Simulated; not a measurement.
**PbSe (Fm-3m): convergence test of the k-point mesh from a Python script**

How fine a k-point mesh does PbSe (Fm-3m) need? Aim: a convergence test of the k-point mesh, for PbSe (Fm-3m), run from a script.

All numbers are computed with the Python package of the program. Level of theory: DFT PBE, plane waves, PAW.

**1. The structure**

The structure is cubic, space group Fm-3m (No. 225). The conventional cell has a = 6.121 Å, b = 6.121 Å, c = 6.121 Å, α = 90.00°, β = 90.00°, γ = 90.00°. Pb (site symmetry m-3m) has 6 Se at 3.06 Å as nearest neighbours. Around Se (site symmetry m-3m) lie 6 Pb at 3.06 Å.

The script holds or builds the structure itself.

**2. Script**

pbse.py reads:

```python
'''Convergence of PbSe with the k-point mesh.'''

from dataclasses import dataclass

import dft as az
import pandas as pd


@dataclass
class Options:
    occupations: str = 'Fixed'


settings = Options()


def main() -> None:
    lattice = az.Lattice.of(
        [0.0, 3.06065, 3.06065],
        [3.06065, 0.0, 3.06065],
        [3.06065, 3.06065, 0.0],
    )
    sites = [
        ('Pb', [0.0, 0.0, 0.0]),
        ('Se', [0.5, 0.5, 0.5]),
    ]
    xtal = az.Crystal(lattice=lattice)
    for symbol, position in sites:
        xtal = xtal.atom(symbol, position)

    model = xtal.calculation()
    model = model.functional(az.Functional.PBE)
    model = model.occupations(settings.occupations)
    model = model.band_table()

    rows = []
    for value in [(2, 2, 2), (4, 4, 4), (6, 6, 6), (8, 8, 8)]:
        summary = model.kpoints(mesh=value).run().report
        rows.append((value, summary['free_energy_ev'] / len(summary['lattice']['sites']), summary['n_iterations'], summary['gap_by_band_count_ev'], summary['n_kpoints']))

    table = pd.DataFrame(rows, columns=['mesh', 'F/atom (eV)', 'iterations', 'gap by band count (eV)', 'k-points'])
    print(table.round(5).to_string(index=False))

    # the last row is the reference
    for row in rows[:-1]:
        shift = 1000 * (row[1] - rows[-1][1])
        print(f'{row[0]}: {shift:+.2f} meV/atom' + ('  (within 5 meV)' if abs(shift) < 5 else ''))


if __name__ == '__main__':
    main()
```

**3. What the engine is handed**

The package turns the script's settings into the engine's input (first run):

```yaml
crystal:
  lattice:
    - [0.0, 3.06065, 3.06065]
    - [3.06065, 0.0, 3.06065]
    - [3.06065, 3.06065, 0.0]
  atoms:
    - { symbol: Pb, position: [0.0, 0.0, 0.0] }
    - { symbol: Se, position: [0.5, 0.5, 0.5] }
kpoints:
  mp_grid:
    grid: [2, 2, 2]
hamiltonian:
  xc: pbe
scf:
  occupations:
    method: fixed
output:
  eigenvalues: true
```

**4. Launch**

Command:

```bash
$ python pbse.py
```

Output:

```text
DeckWarning: basis.ecutwfc = 420 eV, auto-derived from the records' recommended cutoffs: set by Pb (normal level)
     mesh  F/atom (eV)  iterations  gap by band count (eV)  k-points
(2, 2, 2)  -8687.53011           7                 0.08388         3
(4, 4, 4)  -8688.29652           6                 0.28669         8
(6, 6, 6)  -8688.30300           6                 0.28742        16
(8, 8, 8)  -8688.30154           6                 0.28630        29
(2, 2, 2): +771.42 meV/atom
(4, 4, 4): +5.01 meV/atom
(6, 6, 6): -1.46 meV/atom  (within 5 meV)
```

(Warnings from the package without file and line.)

Wall time 4.2 s (1 thread of Arm Neoverse V2, shared host); peak memory 0.42 GiB.

**5. What changed from run to run**

The engine's inputs for the other runs:

Run 2, against run 1:

```diff
@@ -11 +11 @@
-    grid: [2, 2, 2]
+    grid: [4, 4, 4]
```

Run 3, against run 1:

```diff
@@ -11 +11 @@
-    grid: [2, 2, 2]
+    grid: [6, 6, 6]
```

Run 4, against run 1:

```diff
@@ -11 +11 @@
-    grid: [2, 2, 2]
+    grid: [8, 8, 8]
```

**6. The runs side by side**

One row for each of the 4 runs:

```csv
run,k mesh,energy from run 4 (meV/atom),gap on the mesh (eV),SCF cycles,CPU time (s)
1,"[2, 2, 2]",771.42,0.08,7,0.46
2,"[4, 4, 4]",5.01,0.29,6,0.52
3,"[6, 6, 6]",-1.46,0.29,6,0.91
4,"[8, 8, 8]",0.00,0.29,6,1.4
```

**7. What came out**

| quantity | value |
| --- | --- |
| runs compared | 4 |
| last run but one, from the last | -1.46 meV/atom |
| within 5 meV/atom of the last run from | [6, 6, 6] |

What this shows: From 6×6×6 on it stays within 5 meV an atom of the value at 8×8×8; the first row (2×2×2) is off by 771.4 meV and the last but one by 1.46 meV. It goes up and down, since the sum over k-points isn't variational. What to keep in mind:
- Shifts are counted from the finest mesh, which is itself no proven limit. Spin-orbit coupling is left out, though heavy elements are present.
